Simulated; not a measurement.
# TaF3: one atom moved over a plane, part 2 of 2

The task, for TaF3: map the energy of atom 2 (F) over a plane.

DFT PBE, scalar-relativistic, plane waves, PAW. Earlier steps stand in the parts before.

## (8) p = -0.100, q = -0.200

input.yaml reads:

```yaml
crystal:
  lattice:
    - [3.9012, 0.0, 0.0]
    - [0.0, 3.9012, 0.0]
    - [0.0, 0.0, 3.9012]
  atoms:
    - { symbol: Ta, position: [0.0, 0.0, 0.0] }
    - { symbol: F, position: [0.4743668615, 0.0, -0.051266277] }
    - { symbol: F, position: [0.0, 0.5, 0.0] }
    - { symbol: F, position: [0.0, 0.0, 0.5] }
basis:
  ecutwfc: 420
kpoints:
  mp_grid: { grid: [12, 12, 12] }
hamiltonian:
  xc: pbe
scf:
  occupations: { method: gaussian, width: 0.15 }
output:
  forces: true
  stress: true
  eigenvalues: true
```

Started as:

```console
dft run input.yaml --threads 1 --pin off --max-ram 2560MiB --backend cpu --events-out ev --progress --plain --runs-dir out
```

The program printed:

```text
Warning: RAYON_NUM_THREADS=1 ignored (pool sized by the plan → 1); use --threads N
Engine: dft, aarch64-unknown-linux-gnu
Pseudopotentials: kind: paw
Pseudopotential: Ta, paw, valence charge 13, recommended cutoff 420 eV (normal), Ta.paw
Pseudopotential: F, paw, valence charge 7, recommended cutoff 420 eV (normal), F.paw
Functional definition: PBE
  parameter kappa = 0.804
  parameter beta = 0.06672455060314922
  exchange = pbe_x(kappa = kappa, mu = beta*pi^2/3)
  correlation = pbe_c(beta = beta)
Crystal: 4 atoms, lattice volume = 59.374 Å³
Basis set: ecut = 420 eV, 1189 PW (Γ), exchange–correlation on 54×54×54 points (8 copies of the dense FFT grid, shifted against one another)
Bands: 21, of which v1, the nominal top of the filled ones, is band 17 counted from 1 (16 counted from 0)
Symmetry: 2 space group operations
Space group: Pm (ITA 6), of the structure as read, at distance tolerance 3.9e-5 Å
k-points: 518 of 1728 (time reversal used)
Non-local potential: Ta, projectors of the file, l = 0: 3, l = 1: 2, l = 2: 2, l = 3: 1
Non-local potential: F, projectors of the file, l = 0: 2, l = 1: 2, l = 2: 1
PAW form: soft (Blöchl's): semilocal exchange-correlation on the pseudo side does not see the compensation charge
PAW one-centre angular grid: Ta, 590 points (default); XC on 64 Gauss nodes
PAW one-centre angular grid: F, 110 points (default); XC on 64 Gauss nodes
Initial density: superposition of atomic densities (neutral atoms: chi_scale 0, normalization atom), corrected by the library's trained network
Initial wavefunctions: pseudopotential atomic-orbital guess
Functional: x = pbe(κ = 0.804, μ = 0.2195149727645171), c = pbe(β = 0.06672455060314922)
SCF iter   1: F=—  HF=-12357.589041 eV  |F-HF|=—  |Δ(HF+E_count)|=         —  Δρ=3.85e-3  dr2=6.86e-3  ethr=1.77e-3  ⟨swp⟩=5.0  Hψ=50866  notcnv=0
preconditioner: auto → LDOS  [metal: Δε(μ)=0.002 eV  Ē_g=11.116 eV  σ=0.150 eV  W_gap=0.01  n_scr=18 (ndim 8)  ℏωp=21.6 eV  f_vac=0.259  D(μ)=2.85/eV (n_scr^D=26)  β→1.0]
SCF iter   2: F=—  HF=-12357.589255 eV  |F-HF|=—  |Δ(HF+E_count)|=   2.13e-4  Δρ=1.57e-3  dr2=1.04e-3  ethr=2.02e-5  ⟨swp⟩=2.4  Hψ=22607  notcnv=0  defer=1
SCF iter   3: F=—  HF=-12357.589167 eV  |F-HF|=—  |Δ(HF+E_count)|=   8.73e-5  Δρ=7.68e-4  dr2=3.01e-4  ethr=3.06e-6  ⟨swp⟩=2.0  Hψ=17542  notcnv=0  defer=1
SCF iter   4: F=—  HF=-12357.589119 eV  |F-HF|=—  |Δ(HF+E_count)|=   4.88e-5  Δρ=2.26e-4  dr2=3.74e-5  ethr=8.85e-7  ⟨swp⟩=2.4  Hψ=17865  notcnv=0  defer=1
SCF iter   5: F=—  HF=-12357.588274 eV  |F-HF|=—  |Δ(HF+E_count)|=   8.45e-4  Δρ=7.41e-5  dr2=2.57e-6  ethr=1.10e-7  ⟨swp⟩=2.0  Hψ=19154  notcnv=0  defer=1
SCF iter   6: F=—  HF=-12357.588273 eV  |F-HF|=—  |Δ(HF+E_count)|=   2.19e-7  Δρ=1.68e-5  dr2=1.04e-7  ethr=7.57e-9  ⟨swp⟩=2.4  Hψ=18215  notcnv=0  defer=1
SCF iter   7: F=-12357.588274 eV  HF=-12357.588274 eV  |F-HF|=1.73e-9  |Δ(HF+E_count)|=   5.08e-8  Δρ=5.05e-6  dr2=8.03e-9  ethr=2.94e-10  ⟨swp⟩=5.4  Hψ=46877  notcnv=0
SCF 1 converged in 7 iterations: F = -12357.588274 eV  dr2 = 8.03e-9
SCF converged after 7 iterations
Free energy (F): -12357.588274 eV
Harris-Foulkes:  -12357.588274 eV  (|F-HF|=1.73e-9)
Internal energy: -12357.555851 eV  (E = F + TS)
E sigma→0 (E₀):  -12357.572062 eV
Entropy (-TS):   -0.032422 eV (-8.106 meV/atom)
Fermi energy:    10.237282 eV
--- Per-component energies (eV) ---
  E_band       = -371.118711
  E_kinetic    = 998.625150
  E_local      = -3354.206240  (includes V_loc(G=0)·N_el)
  E_nonlocal   = 237.693770
  E_hartree    = 1286.149809
  E_xc         = -458.055929
  E_vxc        = -511.110750  (∫ρ·V_xc dr)
  E_paw        = -9001.283530  (= ΣΔE_a)
  E_vpaw       = -314.426003  (= ΣTr[D̂ρ^β])
  E_aug_tail   = 0.006198  (compensation charges beyond the density's cutoff)
  E_ewald      = -2066.485080
  E_smearing   = -0.032422  (= −TS)
  E_closure    = 0.000000  (closes the sum)
  Σ components = -12357.588274   (vs F -12357.588274, Δ=0.00e0)
--- Forces (eV/Å), atoms counted from 1 ---
  atom   1  Ta    -3.36187741     0.00000000    -0.34632465
  atom   2  F      3.51108172     0.00000000     0.36703634
  atom   3  F     -0.04723988     0.00000000     0.03545297
  atom   4  F     -0.10213659     0.00000000    -0.05626402
  max |Σ_I F_I| component: 1.72e-4 eV/Å
--- Stress (GPa, compression-positive) ---
       29.113775       0.000000      -1.696738
        0.000000      25.432357       0.000000
       -1.696737       0.000000      24.948570
  P = ⅓ Tr σ = 26.4982 GPa (264.982 kbar)
--- Band table (eV; the first three rows and the last of 518) ---
  k-point 0: bands = ["-59.9238", "-26.8913", "-26.7934", "-26.7719", "-18.8465", "-18.5707", "-18.4645", "-0.0364", "0.0370", "0.0434", "0.8952", "0.9384", "0.9668", "1.0025", "1.0038", "1.0287", "9.0072", "9.0615", "9.3115", "9.7018", "12.8527"]
  k-point 1: bands = ["-59.9237", "-26.8981", "-26.7930", "-26.7922", "-18.8145", "-18.5417", "-18.4442", "-0.1011", "-0.0253", "0.0457", "0.8140", "0.8981", "0.9259", "0.9492", "0.9986", "1.0368", "9.0586", "9.1222", "9.4071", "9.8124", "12.8754"]
  k-point 2: bands = ["-59.9234", "-26.9331", "-26.8296", "-26.7919", "-18.7655", "-18.5054", "-18.3057", "-0.4950", "-0.0704", "0.0523", "0.6022", "0.7862", "0.8039", "0.9205", "0.9978", "1.0598", "9.0777", "9.4089", "9.6710", "10.1176", "12.9049"]
  k-point 517: bands = ["-59.9193", "-27.2318", "-27.1593", "-27.1296", "-17.4117", "-17.4068", "-17.3909", "-2.4422", "-2.4050", "-2.2176", "-1.1520", "-1.1005", "-1.0937", "1.6136", "1.6261", "1.6698", "11.8153", "11.9015", "12.0054", "13.9877", "16.5781"]
```

Wall time 78 s (1 thread of Arm Neoverse V1, shared host); peak memory 0.79 GiB.

## (9) At p = -0.100, q = 0.000

Edit input.yaml of step 8 so:

```diff
@@ -7,3 +7,3 @@
     - { symbol: Ta, position: [0.0, 0.0, 0.0] }
-    - { symbol: F, position: [0.4743668615, 0.0, -0.051266277] }
+    - { symbol: F, position: [0.4743668615, 0.0, 0.0] }
     - { symbol: F, position: [0.0, 0.5, 0.0] }
@@ -22 +22,5 @@
   eigenvalues: true
+  write_density: true
+  write_potential: true
+  elf: true
+  volumetric_format: npy
```

Started as:

```console
dft run input.yaml --threads 1 --pin off --max-ram 2560MiB --backend cpu --events-out ev --progress --plain --runs-dir out
```

The program printed:

```text
[... 31 lines left out ...]
SCF 1 converged in 6 iterations: F = -12357.631530 eV  dr2 = 5.93e-8
SCF converged after 6 iterations
Free energy (F): -12357.631530 eV
Harris-Foulkes:  -12357.631530 eV  (|F-HF|=3.90e-8)
Internal energy: -12357.600357 eV  (E = F + TS)
E sigma→0 (E₀):  -12357.615943 eV
Entropy (-TS):   -0.031172 eV (-7.793 meV/atom)
Fermi energy:    10.276321 eV
--- Per-component energies (eV) ---
  E_band       = -371.453855
  E_kinetic    = 998.902139
  E_local      = -3361.964567  (includes V_loc(G=0)·N_el)
  E_nonlocal   = 237.825593
  E_hartree    = 1289.770943
  E_xc         = -458.136676
  E_vxc        = -511.219021  (∫ρ·V_xc dr)
  E_paw        = -9001.383074  (= ΣΔE_a)
  E_vpaw       = -314.543580  (= ΣTr[D̂ρ^β])
  E_aug_tail   = 0.006162  (compensation charges beyond the density's cutoff)
  E_ewald      = -2062.620878
  E_smearing   = -0.031172  (= −TS)
  E_closure    = -0.000000  (closes the sum)
  Σ components = -12357.631530   (vs F -12357.631530, Δ=0.00e0)
--- Forces (eV/Å), atoms counted from 1 ---
  atom   1  Ta    -3.64428801    -0.00000000     0.00000000
  atom   2  F      3.71859900    -0.00000000     0.00000000
  atom   3  F     -0.03703394     0.00000000     0.00000000
  atom   4  F     -0.03703394     0.00000000     0.00000000
  max |Σ_I F_I| component: 2.43e-4 eV/Å
--- Stress (GPa, compression-positive) ---
       29.748464       0.000000       0.000000
        0.000000      25.745422       0.000000
        0.000000       0.000000      25.745422
  P = ⅓ Tr σ = 27.0798 GPa (270.798 kbar)
--- Band table (eV; the first three rows and the last of 196) ---
  k-point 0: bands = ["-59.8853", "-26.8730", "-26.7525", "-26.7525", "-18.8558", "-18.5737", "-18.5475", "0.0392", "0.0392", "0.0535", "0.8897", "0.8897", "0.9702", "0.9825", "1.0248", "1.0248", "9.0216", "9.0628", "9.0628", "9.7327", "12.8937"]
  k-point 1: bands = ["-59.8852", "-26.8726", "-26.7802", "-26.7521", "-18.8311", "-18.5678", "-18.4965", "-0.0760", "0.0423", "0.0620", "0.7915", "0.8765", "0.9388", "0.9664", "0.9786", "0.9909", "9.0683", "9.1284", "9.1644", "9.8438", "12.9225"]
  k-point 2: bands = ["-59.8850", "-26.8715", "-26.8541", "-26.7510", "-18.7941", "-18.5651", "-18.3119", "-0.4662", "0.0516", "0.0656", "0.5520", "0.7957", "0.8094", "0.9413", "0.9452", "0.9786", "9.0842", "9.4189", "9.4425", "10.1508", "12.9472"]
  k-point 195: bands = ["-59.8808", "-27.2322", "-27.1192", "-27.1192", "-17.4328", "-17.3836", "-17.3836", "-2.4659", "-2.4095", "-2.3598", "-1.1863", "-1.1863", "-1.1126", "1.5924", "1.5924", "1.6453", "12.0318", "12.0525", "12.0525", "13.8867", "17.3915"]
```

Run time: 39 s. Hardware: 1 thread of Arm Neoverse V1, shared host; peak memory 0.48 GiB.

Density in a lattice plane of the grid's cell (edges 3.90 and 3.90 Å, at 0.000 of the third edge), which holds Ta and F.

Values in e/Å³, 12 rows by 12 columns:
```
 4.25  4.21  2.28  0.76  1.96  6.00  7.67  3.16  0.79  0.53  2.29  4.20
 2.85  2.28  1.02  0.39  0.64  1.35  1.62  0.84  0.35  0.31  1.02  2.27
 0.79  0.61  0.34  0.18  0.17  0.22  0.24  0.17  0.13  0.16  0.34  0.61
 1.93  1.24  0.47  0.15  0.07  0.06  0.06  0.05  0.07  0.15  0.47  1.24
 8.00  4.55  1.09  0.20  0.06  0.02  0.02  0.02  0.06  0.20  1.09  4.54
14.09  8.13  1.70  0.25  0.06  0.02  0.02  0.02  0.06  0.25  1.70  8.13
 8.00  4.55  1.09  0.20  0.06  0.02  0.02  0.02  0.06  0.20  1.09  4.54
 1.93  1.24  0.47  0.15  0.07  0.06  0.06  0.05  0.07  0.15  0.47  1.24
 0.79  0.61  0.34  0.18  0.17  0.22  0.24  0.17  0.13  0.16  0.34  0.61
 2.85  2.28  1.02  0.39  0.64  1.35  1.62  0.84  0.35  0.31  1.02  2.27
 4.25  4.21  2.28  0.76  1.96  6.00  7.67  3.16  0.79  0.53  2.29  4.20
 3.04  4.25  2.84  1.01  3.27 10.54 13.35  5.53  1.14  0.67  2.88  4.26
```
Columns run along the first of these edges and rows up along the second, over one cell in 12 and 12 even steps from the bottom left corner. Atoms in the plane (fractional): Ta at (0.00, 0.00), F at (0.47, 0.00), F at (0.00, 0.50).

ELF in the same plane.

Ten even steps from '0' (0.00) to '9' (0.81):
```
136763168987789962147863
678863158999999852147887
788752137999999741136888
444421124688987421123444
111111012356653210111111
544321000112221000112344
999763100000000000136799
999986310000000001368999
679998521000000012589997
468998631000000013689986
679998521000000012589997
999986310000000001368999
999763100000000000136799
544321000112221000112344
111111012356653210111111
444421124688987421123444
788752137999999741136888
678863158999999852147887
136763168987789962147863
014663168875579962147741
```
Columns run along the first of these edges and rows up along the second, over one cell in 24 and 20 even steps from the bottom left corner. Atoms in the plane (fractional): Ta at (0.00, 0.00), F at (0.47, 0.00), F at (0.00, 0.50).

Both are smooth fields of the valence electrons: close to the nuclei they are not physical.

Maxima of ELF outside the ion cores: 0.82 in the shell around F, 0.6 Å from F; 0.82 beside F, off the lines to its neighbours, 0.6 Å from F.

## (10) At p = 0.000, q = -0.100

Edit input.yaml of step 9 so:

```diff
@@ -7,3 +7,3 @@
     - { symbol: Ta, position: [0.0, 0.0, 0.0] }
-    - { symbol: F, position: [0.4743668615, 0.0, 0.0] }
+    - { symbol: F, position: [0.5, 0.0, -0.0256331385] }
     - { symbol: F, position: [0.0, 0.5, 0.0] }
@@ -22,5 +22 @@
   eigenvalues: true
-  write_density: true
-  write_potential: true
-  elf: true
-  volumetric_format: npy
```

Started as:

```console
dft run input.yaml --threads 1 --pin off --max-ram 2560MiB --backend cpu --events-out ev --progress --plain --runs-dir out
```

The program printed:

```text
[... 31 lines left out ...]
SCF 1 converged in 6 iterations: F = -12357.799306 eV  dr2 = 3.47e-8
SCF converged after 6 iterations
Free energy (F): -12357.799306 eV
Harris-Foulkes:  -12357.799306 eV  (|F-HF|=3.74e-9)
Internal energy: -12357.768354 eV  (E = F + TS)
E sigma→0 (E₀):  -12357.783830 eV
Entropy (-TS):   -0.030952 eV (-7.738 meV/atom)
Fermi energy:    10.250023 eV
--- Per-component energies (eV) ---
  E_band       = -370.817490
  E_kinetic    = 998.345253
  E_local      = -3350.800815  (includes V_loc(G=0)·N_el)
  E_nonlocal   = 237.552413
  E_hartree    = 1284.760523
  E_xc         = -458.055806
  E_vxc        = -511.113483  (∫ρ·V_xc dr)
  E_paw        = -9001.199026  (= ΣΔE_a)
  E_vpaw       = -314.330052  (= ΣTr[D̂ρ^β])
  E_aug_tail   = 0.006033  (compensation charges beyond the density's cutoff)
  E_ewald      = -2068.376929
  E_smearing   = -0.030952  (= −TS)
  E_closure    = 0.000000  (closes the sum)
  Σ components = -12357.799306   (vs F -12357.799306, Δ=0.00e0)
--- Forces (eV/Å), atoms counted from 1 ---
  atom   1  Ta     0.00000000     0.00000000    -0.26542883
  atom   2  F      0.00000000     0.00000000     0.28220700
  atom   3  F      0.00000000     0.00000000     0.01811390
  atom   4  F      0.00000000     0.00000000    -0.03452904
  max |Σ_I F_I| component: 3.63e-4 eV/Å
--- Stress (GPa, compression-positive) ---
       25.480983       0.000000       0.000000
        0.000000      25.471166       0.000000
        0.000000       0.000000      25.265850
  P = ⅓ Tr σ = 25.4060 GPa (254.060 kbar)
--- Band table (eV; the first three rows and the last of 343) ---
  k-point 0: bands = ["-59.8987", "-26.7734", "-26.7709", "-26.7629", "-18.8556", "-18.5651", "-18.5330", "0.0395", "0.0560", "0.0605", "0.9672", "0.9719", "0.9844", "1.0227", "1.0275", "1.0280", "9.0133", "9.0150", "9.0814", "9.7416", "12.8753"]
  k-point 1: bands = ["-59.8985", "-26.8011", "-26.7705", "-26.7625", "-18.8265", "-18.5475", "-18.4982", "-0.0625", "0.0390", "0.0629", "0.8923", "0.9224", "0.9383", "0.9695", "1.0254", "1.0273", "9.0207", "9.1197", "9.1865", "9.8501", "12.8861"]
  k-point 2: bands = ["-59.8983", "-26.8749", "-26.7694", "-26.7614", "-18.7823", "-18.5422", "-18.3236", "-0.4727", "0.0366", "0.0702", "0.6610", "0.8083", "0.8133", "0.9423", "1.0283", "1.0284", "9.0365", "9.4099", "9.4734", "10.1508", "12.9105"]
  k-point 342: bands = ["-59.8941", "-27.1392", "-27.1374", "-27.1234", "-17.4017", "-17.4015", "-17.3878", "-2.4275", "-2.3980", "-2.3471", "-1.1299", "-1.1090", "-1.1046", "1.6260", "1.6370", "1.6485", "11.9619", "11.9875", "12.0158", "13.9313", "17.3268"]
```

It took 46 s on 1 thread of Arm Neoverse V1, shared host; peak memory 0.62 GiB.

## (11) At p = -0.100, q = -0.100

Edit input.yaml of step 10 so:

```diff
@@ -7,3 +7,3 @@
     - { symbol: Ta, position: [0.0, 0.0, 0.0] }
-    - { symbol: F, position: [0.5, 0.0, -0.0256331385] }
+    - { symbol: F, position: [0.4743668615, 0.0, -0.0256331385] }
     - { symbol: F, position: [0.0, 0.5, 0.0] }
```

Started as:

```console
dft run input.yaml --threads 1 --pin off --max-ram 2560MiB --backend cpu --events-out ev --progress --plain --runs-dir out
```

The program printed:

```text
Warning: RAYON_NUM_THREADS=1 ignored (pool sized by the plan → 1); use --threads N
[... 9 set-up lines as earlier in the session ...]
Crystal: 4 atoms, lattice volume = 59.374 Å³
Basis set: ecut = 420 eV, 1189 PW (Γ), exchange–correlation on 54×54×54 points (8 copies of the dense FFT grid, shifted against one another)
Bands: 21, of which v1, the nominal top of the filled ones, is band 17 counted from 1 (16 counted from 0)
[... 2 set-up lines as earlier in the session ...]
k-points: 518 of 1728 (time reversal used)
[... 8 set-up lines as earlier in the session ...]
SCF iter   1: F=—  HF=-12357.619991 eV  |F-HF|=—  |Δ(HF+E_count)|=         —  Δρ=3.21e-3  dr2=5.18e-3  ethr=1.77e-3  ⟨swp⟩=5.0  Hψ=50900  notcnv=0
preconditioner: auto → LDOS  [metal: Δε(μ)=0.005 eV  Ē_g=11.177 eV  σ=0.150 eV  W_gap=0.02  n_scr=18 (ndim 8)  ℏωp=21.6 eV  f_vac=0.261  D(μ)=2.76/eV (n_scr^D=26)  β→1.0]
SCF iter   2: F=—  HF=-12357.620353 eV  |F-HF|=—  |Δ(HF+E_count)|=   3.62e-4  Δρ=1.25e-3  dr2=7.69e-4  ethr=1.52e-5  ⟨swp⟩=2.7  Hψ=23827  notcnv=0  defer=1
SCF iter   3: F=—  HF=-12357.620306 eV  |F-HF|=—  |Δ(HF+E_count)|=   4.71e-5  Δρ=7.16e-4  dr2=2.45e-4  ethr=2.26e-6  ⟨swp⟩=2.0  Hψ=19103  notcnv=0  defer=1
SCF iter   4: F=—  HF=-12357.620252 eV  |F-HF|=—  |Δ(HF+E_count)|=   5.32e-5  Δρ=1.34e-4  dr2=1.07e-5  ethr=7.20e-7  ⟨swp⟩=2.2  Hψ=18482  notcnv=0  defer=1
SCF iter   5: F=—  HF=-12357.619446 eV  |F-HF|=—  |Δ(HF+E_count)|=   8.06e-4  Δρ=6.66e-5  dr2=1.24e-6  ethr=3.16e-8  ⟨swp⟩=2.1  Hψ=19932  notcnv=0  defer=1
SCF iter   6: F=-12357.619447 eV  HF=-12357.619447 eV  |F-HF|=3.72e-8  |Δ(HF+E_count)|=   2.07e-7  Δρ=1.68e-5  dr2=6.56e-8  ethr=2.94e-10  ⟨swp⟩=3.9  Hψ=51598  notcnv=0
SCF 1 converged in 6 iterations: F = -12357.619447 eV  dr2 = 6.56e-8
SCF converged after 6 iterations
Free energy (F): -12357.619447 eV
Harris-Foulkes:  -12357.619447 eV  (|F-HF|=3.72e-8)
Internal energy: -12357.588231 eV  (E = F + TS)
E sigma→0 (E₀):  -12357.603839 eV
Entropy (-TS):   -0.031215 eV (-7.804 meV/atom)
Fermi energy:    10.268193 eV
--- Per-component energies (eV) ---
  E_band       = -371.368140
  E_kinetic    = 998.834201
  E_local      = -3360.002159  (includes V_loc(G=0)·N_el)
  E_nonlocal   = 237.790149
  E_hartree    = 1288.855168
  E_xc         = -458.117024
  E_vxc        = -511.192607  (∫ρ·V_xc dr)
  E_paw        = -9001.356949  (= ΣΔE_a)
  E_vpaw       = -314.512667  (= ΣTr[D̂ρ^β])
  E_aug_tail   = 0.006183  (compensation charges beyond the density's cutoff)
  E_ewald      = -2063.597800
  E_smearing   = -0.031215  (= −TS)
  E_closure    = -0.000000  (closes the sum)
  Σ components = -12357.619447   (vs F -12357.619447, Δ=0.00e0)
--- Forces (eV/Å), atoms counted from 1 ---
  atom   1  Ta    -3.57179935     0.00000000    -0.20860160
  atom   2  F      3.66644588     0.00000000     0.23192648
  atom   3  F     -0.03947587     0.00000000     0.01881567
  atom   4  F     -0.05493346     0.00000000    -0.04201780
  max |Σ_I F_I| component: 2.37e-4 eV/Å
--- Stress (GPa, compression-positive) ---
       29.631796       0.000000      -0.888966
        0.000000      25.683753       0.000000
       -0.888967       0.000000      25.497050
  P = ⅓ Tr σ = 26.9375 GPa (269.375 kbar)
--- Band table (eV; the first three rows and the last of 518) ---
  k-point 0: bands = ["-59.8948", "-26.8773", "-26.7613", "-26.7587", "-18.8511", "-18.5546", "-18.5473", "0.0212", "0.0416", "0.0460", "0.8924", "0.9085", "0.9644", "0.9857", "1.0194", "1.0221", "9.0182", "9.0634", "9.1280", "9.7250", "12.8873"]
  k-point 1: bands = ["-59.8947", "-26.8786", "-26.7846", "-26.7609", "-18.8236", "-18.5528", "-18.4951", "-0.0827", "0.0371", "0.0444", "0.7980", "0.8919", "0.9274", "0.9559", "0.9892", "0.9989", "9.0664", "9.1275", "9.2280", "9.8359", "12.9120"]
  k-point 2: bands = ["-59.8944", "-26.8936", "-26.8423", "-26.7598", "-18.7818", "-18.5515", "-18.3140", "-0.4753", "0.0266", "0.0529", "0.5670", "0.7994", "0.8034", "0.9309", "0.9563", "1.0047", "9.0832", "9.4169", "9.5024", "10.1423", "12.9378"]
  k-point 517: bands = ["-59.8903", "-27.2305", "-27.1277", "-27.1242", "-17.4256", "-17.3888", "-17.3887", "-2.4242", "-2.4111", "-2.3568", "-1.1716", "-1.1634", "-1.1141", "1.5984", "1.6102", "1.6406", "11.9888", "12.0049", "12.0340", "13.9135", "17.1154"]
```

It took 72 s on 1 thread of Arm Neoverse V1, shared host; peak memory 0.79 GiB.

## (12) Results of the scan

Energy above the undisturbed cell in eV/cell; points alike by symmetry are filled in, and a dash was not computed:

```csv
p \ q,-0.200,-0.100,0.000,0.100,0.200
-0.200,0.782,0.776,0.773,0.776,0.782
-0.100,0.226,0.194,0.182,0.194,0.226
0.000,0.053,0.015,0.000,0.015,0.053
0.100,0.226,0.194,0.182,0.194,0.226
0.200,0.782,0.776,0.773,0.776,0.782
```

Pressure in GPa:

| p \ q | -0.200 | -0.100 | 0.000 | 0.100 | 0.200 |
| --- | --- | --- | --- | --- | --- |
| -0.200 | 31.1 | 31.7 | 31.9 | 31.7 | 31.1 |
| -0.100 | 26.5 | 26.9 | 27.1 | 26.9 | 26.5 |
| 0.000 | 25.0 | 25.4 | 25.5 | 25.4 | 25.0 |
| 0.100 | 26.5 | 26.9 | 27.1 | 26.9 | 26.5 |
| 0.200 | 31.1 | 31.7 | 31.9 | 31.7 | 31.1 |

## (13) What came out

What follows sums up all 2 parts.

| quantity | value |
| --- | --- |
| highest point | 0.782 eV/cell at (p, q) = (-0.200, -0.200) |
| lowest point away from the origin | 0.015 eV/cell at (0.000, -0.100) |

In words: No computed point lies below the origin. Read as harmonic, the points at ±0.100 Å give force constants of 36.48 eV/Å² along p and 2.92 eV/Å² along q: the atom moves more easily along q. Spin-orbit coupling is left out for Ta.
